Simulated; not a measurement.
# TiNi (Pm-3m): bands and what follows from them

What do the bands of TiNi (Pm-3m) imply? The runs give the Fermi surface and transport coefficients.

Computed with an electronic-structure code (DFT LDA, scalar-relativistic, plane waves, PAW, unless a step's input says otherwise).

3 further runs of the same task are left out: 3 set aside as unsound or not needed.

### 1 Starting point

The structure is cubic, space group Pm-3m (No. 221). Conventional cell: a = 3.015 Å, b = 3.015 Å, c = 3.015 Å, α = 90.00°, β = 90.00°, γ = 90.00°. Ti (site symmetry m-3m) has 8 Ni at 2.61 Å as nearest neighbours. Ni (site symmetry m-3m) has 8 Ti at 2.61 Å as nearest neighbours.

Structure file:

```xyz
2
Lattice="3.0150 0.0000 0.0000 0.0000 3.0150 0.0000 0.0000 0.0000 3.0150" Properties=species:S:1:pos:R:3 pbc="T T T"
Ti    1.5075    1.5075    1.5075
Ni    0.0000    0.0000    0.0000
```

The cell is the deposited one, not relaxed. At LDA, an earlier run found -12.69 GPa for this cell of 13.703 Å³/atom (12×12×12 mesh), metallic, no moment left. The cell is stretched at this level.

### 2 Bands on a fine mesh, Fermi surface

File input.yaml:

```yaml
crystal:
  lattice:
    - [3.0149989595, 0.0, 0.0]
    - [0.0, 3.0149989595, 0.0]
    - [0.0, 0.0, 3.0149989595]
  atoms:
    - { symbol: Ti, position: [0.5, 0.5, 0.5] }
    - { symbol: Ni, position: [0.0, 0.0, 0.0] }
basis:
  ecutwfc: 420
  ecutrho_ratio: 4
kpoints:
  mp_grid: { grid: [12, 12, 12] }
hamiltonian:
  xc: lda
scf:
  occupations: { method: gaussian, width: 0.05 }
output:
  forces: true
  stress: true
  eigenvalues: true
  eigenstates:
    nscf_kmesh: { grid: [20, 20, 20] }
    de_dk: true
    e_range: [-2.5, 2.5]
  write_density: true
  write_potential: true
  elf: true
  volumetric_format: npy
```

The run is started by

```console
dft run input.yaml --threads 4 --pin off --max-ram 9216MiB --backend cpu --events-out ev --progress --plain --runs-dir out
```

Output:

```text
Warning: RAYON_NUM_THREADS=4 ignored (pool sized by the plan → 4); use --threads N
Engine: dft, x86_64-unknown-linux-gnu
Pseudopotentials: kind: paw
Pseudopotential: Ti, paw, valence charge 12, recommended cutoff 420 eV (normal), Ti.paw
Pseudopotential: Ni, paw, valence charge 18, recommended cutoff 420 eV (normal), Ni.paw
Functional definition: SPW92
  exchange = slater_x
  correlation = pw_c
Crystal: 2 atoms, lattice volume = 27.407 Å³
Basis set: ecut = 420 eV, 515 PW (Γ)
Bands: 19, of which v1, the nominal top of the filled ones, is band 15 counted from 1 (14 counted from 0)
Symmetry: 48 space group operations
Space group: Pm-3m (ITA 221), of the structure as read, at distance tolerance 3.0e-5 Å
k-points: 84 of 1728
Non-local potential: Ti, projectors of the file, l = 0: 3, l = 1: 2, l = 2: 3, l = 3: 1
Non-local potential: Ni, projectors of the file, l = 0: 3, l = 1: 2, l = 2: 3, l = 3: 1
PAW form: soft (Blöchl's): semilocal exchange-correlation on the pseudo side does not see the compensation charge
PAW frozen core: Ti, regenerated for the run's functional, and the local potential with it (the file was generated under x = pbe(κ = 0.804, μ = 0.2195149727645171), c = pbe(β = 0.06672455060314922))
PAW frozen core: Ni, regenerated for the run's functional, and the local potential with it (the file was generated under x = pbe(κ = 0.804, μ = 0.2195149727645171), c = pbe(β = 0.06672455060314922))
PAW one-centre angular grid: Ti, 590 points (default); XC on 64 Gauss nodes
PAW one-centre angular grid: Ni, 590 points (default); XC on 64 Gauss nodes
Initial density: superposition of atomic densities (neutral atoms: chi_scale 0, normalization atom), corrected by the library's trained network
Initial wavefunctions: pseudopotential atomic-orbital guess
Functional: x = slater, c = lda
SCF iter   1: F=—  HF=-8224.360055 eV  |F-HF|=—  |Δ(HF+E_count)|=         —  Δρ=2.31e-2  dr2=8.34e-2  ethr=1.77e-3  ⟨swp⟩=3.3  Hψ=6083  notcnv=0
preconditioner: auto → none  [metal: Δε(μ)=0.017 eV  Ē_g=3.924 eV  σ=0.050 eV  W_gap=0.19  n_scr=6 (ndim 8)  ℏωp=26.5 eV  f_vac=0.000  D(μ)=3.89/eV (n_scr^D=56)  sad-step TF]
SCF iter   2: F=—  HF=-8224.352437 eV  |F-HF|=—  |Δ(HF+E_count)|=   7.62e-3  Δρ=5.67e-3  dr2=4.60e-3  ethr=2.78e-4  ⟨swp⟩=2.0  Hψ=2569  notcnv=0  defer=11
SCF iter   3: F=—  HF=-8224.352154 eV  |F-HF|=—  |Δ(HF+E_count)|=   2.83e-4  Δρ=1.40e-3  dr2=2.26e-4  ethr=1.53e-5  ⟨swp⟩=1.0  Hψ=1588  notcnv=0  defer=11
SCF iter   4: F=—  HF=-8224.352143 eV  |F-HF|=—  |Δ(HF+E_count)|=   1.09e-5  Δρ=1.85e-4  dr2=6.16e-6  ethr=7.55e-7  ⟨swp⟩=1.4  Hψ=1703  notcnv=0  defer=11
SCF iter   5: F=—  HF=-8224.352136 eV  |F-HF|=—  |Δ(HF+E_count)|=   7.12e-6  Δρ=1.26e-5  dr2=3.56e-8  ethr=2.05e-8  ⟨swp⟩=2.0  Hψ=2347  notcnv=0  defer=11
SCF iter   6: F=—  HF=-8224.352137 eV  |F-HF|=—  |Δ(HF+E_count)|=   1.27e-6  Δρ=1.21e-5  dr2=2.35e-8  ethr=1.19e-10  ⟨swp⟩=2.0  Hψ=2666  notcnv=0  defer=11
SCF iter   7: F=—  HF=-8224.352137 eV  |F-HF|=—  |Δ(HF+E_count)|=   4.92e-9  Δρ=2.87e-6  dr2=1.32e-9  ethr=7.85e-11  ⟨swp⟩=2.0  Hψ=2103  notcnv=0  defer=11
SCF iter   8: F=—  HF=-8224.352137 eV  |F-HF|=—  |Δ(HF+E_count)|=  2.69e-10  Δρ=2.66e-7  dr2=1.28e-11  ethr=4.42e-12  ⟨swp⟩=2.1  Hψ=2230  notcnv=0  defer=11
SCF iter   9: F=-8224.352137 eV  HF=-8224.352137 eV  |F-HF|=0.00e0  |Δ(HF+E_count)|=  3.64e-12  Δρ=1.80e-8  dr2=5.86e-14  ethr=1.00e-12  ⟨swp⟩=5.5  Hψ=6492  notcnv=0
SCF 1 converged in 9 iterations: F = -8224.352137 eV  dr2 = 5.86e-14
NSCF: frozen V_eff on 286 k-points
SCF converged after 9 iterations
Free energy (F): -8224.352137 eV
Harris-Foulkes:  -8224.352137 eV  (|F-HF|=0.00e0)
Internal energy: -8224.347141 eV  (E = F + TS)
E sigma→0 (E₀):  -8224.349639 eV
Entropy (-TS):   -0.004996 eV (-2.498 meV/atom)
Fermi energy:    15.602678 eV
--- Per-component energies (eV) ---
  E_band       = -465.119049
  E_kinetic    = 555.615849
  E_local      = -4634.339857  (includes V_loc(G=0)·N_el)
  E_nonlocal   = 648.047263
  E_hartree    = 1946.197039
  E_xc         = -181.667053
  E_vxc        = -231.683947  (∫ρ·V_xc dr)
  E_paw        = -2560.749830  (= ΣΔE_a)
  E_vpaw       = -695.152962  (= ΣTr[D̂ρ^β])
  E_aug_tail   = 0.000523  (compensation charges beyond the density's cutoff)
  E_ewald      = -3998.211145
  E_core_change = 0.760071  (= ΣΔE_core)
  E_smearing   = -0.004996  (= −TS)
  E_closure    = 0.000000  (closes the sum)
  Σ components = -8224.352137   (vs F -8224.352137, Δ=0.00e0)
--- Forces (eV/Å), atoms counted from 1 ---
  atom   1  Ti     0.00000000    -0.00000000     0.00000000
  atom   2  Ni    -0.00000000     0.00000000    -0.00000000
  max |Σ_I F_I| component: 1.72e-29 eV/Å
--- Stress (GPa, compression-positive) ---
      -12.685897       0.000000       0.000000
        0.000000     -12.685897       0.000000
        0.000000       0.000000     -12.685897
  P = ⅓ Tr σ = -12.6859 GPa (-126.859 kbar)
--- Band table (eV; the first three rows and the last of 84) ---
  k-point 0: bands = ["-87.0733", "-47.8881", "-47.8881", "-47.8881", "-41.0009", "-17.4174", "-17.4174", "-17.4174", "7.9017", "11.8189", "11.8189", "13.6451", "13.6451", "13.6451", "16.0217", "16.0217", "18.1073", "18.1073", "18.1073"]
  k-point 1: bands = ["-87.0732", "-47.8891", "-47.8880", "-47.8880", "-40.9988", "-17.4365", "-17.4160", "-17.4160", "8.0350", "11.8722", "11.8729", "13.6361", "13.6361", "13.6637", "15.9668", "16.0435", "17.9323", "17.9323", "18.0852"]
  k-point 2: bands = ["-87.0731", "-47.8916", "-47.8878", "-47.8878", "-40.9931", "-17.4883", "-17.4122", "-17.4122", "8.4262", "12.0147", "12.0265", "13.6128", "13.6128", "13.7155", "15.8073", "16.0794", "17.5099", "17.5099", "18.0238"]
  k-point 83: bands = ["-87.0712", "-47.8986", "-47.8986", "-47.8986", "-40.9171", "-17.6262", "-17.6262", "-17.6262", "12.8376", "12.8376", "12.8376", "13.5172", "13.5172", "13.5172", "14.3548", "14.3548", "18.6089", "18.6089", "21.4497"]
--- Fermi surface from the table of eigenstates, both spin states counted (twice the sheets' area in a run without spin) ---
  How far the three rows differ hints at the mesh's error and does not bound it.
  reading                E - E_F (eV)   area (Å⁻²)  resistivity times mean free path along x, y, z (Ω·m²), under one mean free path over the surface
  by tetrahedra               -0.0148       55.699  5.4887e-16  5.4887e-16  5.4887e-16
  by the states' slopes       -0.0096       57.477  5.3189e-16  5.3189e-16  5.3189e-16
  on every second point       -0.0187       53.326  5.7329e-16  5.7329e-16  5.7329e-16
```

Run time: 4.7 s. Hardware: 4 threads of AMD EPYC (Zen 3), shared host; peak memory 0.43 GiB.

This gives: volume 13.703 Å³/atom, pressure -12.69 GPa, no gap.

Bands that cross the Fermi level on the 20×20×20 mesh (edges cut at 2.5 eV from it):

```csv
spin,band,lowest (eV),highest (eV)
both,15,-1.26,0.49
both,16,-1.25,0.74
```

Density in a lattice plane of the grid's cell (edges 3.01 and 3.01 Å, at 0.000 of the third edge), which holds Ni.

Ten even steps from ' ' (0.17 e/Å³) to '@' (60.50 e/Å³):
```
##**==::..                              ..::==**
==--::..                                  ..::--
::....                                      ....
                                                
                                                
                                                
                                                
                                                
                                                
                                                
                                                
                                                
                                                
                                                
                                                
                                                
::....                                      ....
==--::..                                  ..::--
##**==::..                              ..::==**
@@%%++::..                              ..::++%%
```
Columns run along the first of these edges and rows up along the second, over one cell in 24 and 20 even steps from the bottom left corner. Atoms in the plane (fractional): Ni at (0.00, 0.00).

ELF in the same plane.

Ten even steps from ' ' (0.18) to '@' (0.73):
```
%%##**==::..        ::------::        ..::==**##
**++==--::..      ..::------::..      ..::--==++
==----::..      ..::----==----::..      ..::----
::......        ..::--======--::..        ......
              ..::----======----::..            
          ..::::------------------::::..        
      ....::--------::::::::::--------::....    
......::::--------::::......::::--------::::....
::::------====--::::....  ....::::--====------::
------========--::::..      ..::::--========----
::::------====--::::....  ....::::--====------::
......::::--------::::......::::--------::::....
      ....::--------::::::::::--------::....    
          ..::::------------------::::..        
              ..::----======----::..            
::......        ..::--======--::..        ......
==----::..      ..::----==----::..      ..::----
**++==--::..      ..::------::..      ..::--==++
%%##**==::..        ::------::        ..::==**##
@@%%##++--..        ..::--::..        ..--++##%%
```
Columns run along the first of these edges and rows up along the second, over one cell in 24 and 20 even steps from the bottom left corner. Atoms in the plane (fractional): Ni at (0.00, 0.00).

Both are smooth fields of the valence electrons: close to the nuclei they are not physical.

ELF in the plane through atom 1 (Ti) and two of its nearest Ni neighbours, 7.2 Å on a side, that atom in the middle and its first bond to the right.

Ten even steps from '0' (0.00) to '9' (0.69):
```
3333212234455433333332222
3542146632353233334531367
3332686783242356533424966
3332860394233479743326821
2331598862243345433423788
3553234311354333224542243
5544333223222234455444332
4223333541145422453223334
3346543432787872332356433
3369853323940493233589633
3346532332787872343456433
4333223542245411453333224
2334445544322223223334455
3422454223334531134323553
8873243345433422688951332
1286233479743324930682333
6694243356532423876862333
7631354333323532366412453
2222333333345544322123333
```
Atoms in the plane (Å from the middle): Ti (3.5, 2.5), Ti (1.7, -2.5), Ti (0.0, 0.0), Ni (2.6, 0.0), Ti (-1.7, 2.5), Ni (0.9, 2.5), Ti (-3.5, -2.5), Ni (-0.9, -2.5), Ni (-2.6, 0.0).

### 3 States of the whole zone by energy, transport at constant relaxation time

input.yaml: that of step 2 with these lines changed.

```diff
@@ -21,9 +21,2 @@
   eigenvalues: true
-  eigenstates:
-    nscf_kmesh: { grid: [20, 20, 20] }
-    de_dk: true
-    e_range: [-2.5, 2.5]
-  write_density: true
-  write_potential: true
-  elf: true
-  volumetric_format: npy
+  states_by_energy: { minimum_broadening: 0.025 }
```

The run is started by

```console
dft run input.yaml --threads 4 --pin off --max-ram 9216MiB --backend cpu --events-out ev --progress --plain --runs-dir out
```

Output (excerpt; [...] marks lines left out):

```text
Warning: RAYON_NUM_THREADS=4 ignored (pool sized by the plan → 4); use --threads N
[...]
[... 4 set-up lines as earlier in the session ...]
[...]
Crystal: 2 atoms, lattice volume = 27.407 Å³
Basis set: ecut = 420 eV, 515 PW (Γ)
Bands: 19, of which v1, the nominal top of the filled ones, is band 15 counted from 1 (14 counted from 0)
[... 2 set-up lines as earlier in the session ...]
k-points: 84 of 1728
[...]
SCF iter   1: F=—  HF=-8224.360055 eV  |F-HF|=—  |Δ(HF+E_count)|=         —  Δρ=2.31e-2  dr2=8.34e-2  ethr=1.77e-3  ⟨swp⟩=3.3  Hψ=6083  notcnv=0
[...]
SCF iter   6: F=-8224.352137 eV  HF=-8224.352137 eV  |F-HF|=2.47e-8  |Δ(HF+E_count)|=   2.81e-9  Δρ=1.21e-5  dr2=2.35e-8  ethr=1.18e-10  ⟨swp⟩=3.0  Hψ=6037  notcnv=0
[...]
NSCF: frozen V_eff on 8 k-points
SCF converged after 6 iterations
Free energy (F): -8224.352137 eV
[...]
E sigma→0 (E₀):  -8224.349639 eV
Entropy (-TS):   -0.004996 eV (-2.498 meV/atom)
Fermi energy:    15.602751 eV
[...]
--- Forces (eV/Å), atoms counted from 1 ---
  atom   1  Ti    -0.00000000    -0.00000000    -0.00000000
  atom   2  Ni    -0.00000000     0.00000000     0.00000000
[...]
--- Stress (GPa, compression-positive) ---
      -12.686378       0.000000       0.000000
        0.000000     -12.686378       0.000000
        0.000000       0.000000     -12.686378
  P = ⅓ Tr σ = -12.6864 GPa (-126.864 kbar)
--- Band table (eV; the first three rows and the last of 84) ---
  k-point 0: bands = ["-87.0732", "-47.8880", "-47.8880", "-47.8880", "-41.0007", "-17.4173", "-17.4173", "-17.4173", "7.9017", "11.8190", "11.8190", "13.6452", "13.6452", "13.6452", "16.0217", "16.0217", "18.1074", "18.1074", "18.1074"]
[...]
```

Run time: 48 s. Hardware: 4 threads of AMD EPYC (Zen 3), shared host; peak memory 0.78 GiB.

Result: volume 13.703 Å³/atom, pressure -12.69 GPa, metallic.

A script then sums the file of states by energy over Fermi windows, for rigid-band transport at a constant relaxation time τ. Negative carriers are holes, and the chemical potential counts from the run's Fermi level:

```csv
T (K),electrons added (10¹⁹ cm⁻³),chemical potential (eV),σ/τ xx (10²⁰/Ω m s),Seebeck xx (μV/K),Lorenz xx (10⁻⁸ V²/K²)
300,0,-0.011,6.9,5,2.45
300,1,-0.011,6.9,5,2.45
300,-1,-0.011,6.9,5,2.45
300,10,-0.010,6.9,5,2.45
300,-10,-0.012,6.91,5,2.45
300,100,-0.001,6.86,5,2.45
300,-100,-0.021,6.95,5,2.45
600,0,-0.013,6.92,9,2.41
600,1,-0.013,6.92,9,2.41
600,-1,-0.013,6.92,9,2.41
600,10,-0.012,6.92,9,2.41
600,-10,-0.014,6.93,9,2.41
600,100,-0.003,6.88,9,2.41
600,-100,-0.023,6.96,9,2.40
900,0,-0.017,6.9,13,2.29
900,1,-0.017,6.9,13,2.29
900,-1,-0.017,6.9,13,2.29
900,10,-0.016,6.9,13,2.29
900,-10,-0.018,6.91,13,2.29
900,100,-0.008,6.86,14,2.29
900,-100,-0.027,6.94,13,2.29
```

### 4 Summary of results

| quantity | value |
| --- | --- |
| Fermi-surface area, spins summed | 55.70 Å⁻² |
| resistivity × mean free path, xx and zz | 0.55, 0.55 × 10⁻¹⁵ Ω m² |
| largest S²σ/τ along x | at 900 K with 100 × 10¹⁹ cm⁻³ electrons, S = 14 μV/K |

In words: On the fine mesh the Fermi surface has sheets from 2 bands. Among the cases computed, S²σ/τ along x is largest at 900 K for electron doping of 100 × 10¹⁹ cm⁻³. That is the edge of the range tried, not a located peak. Spin polarisation wasn't allowed in this run.
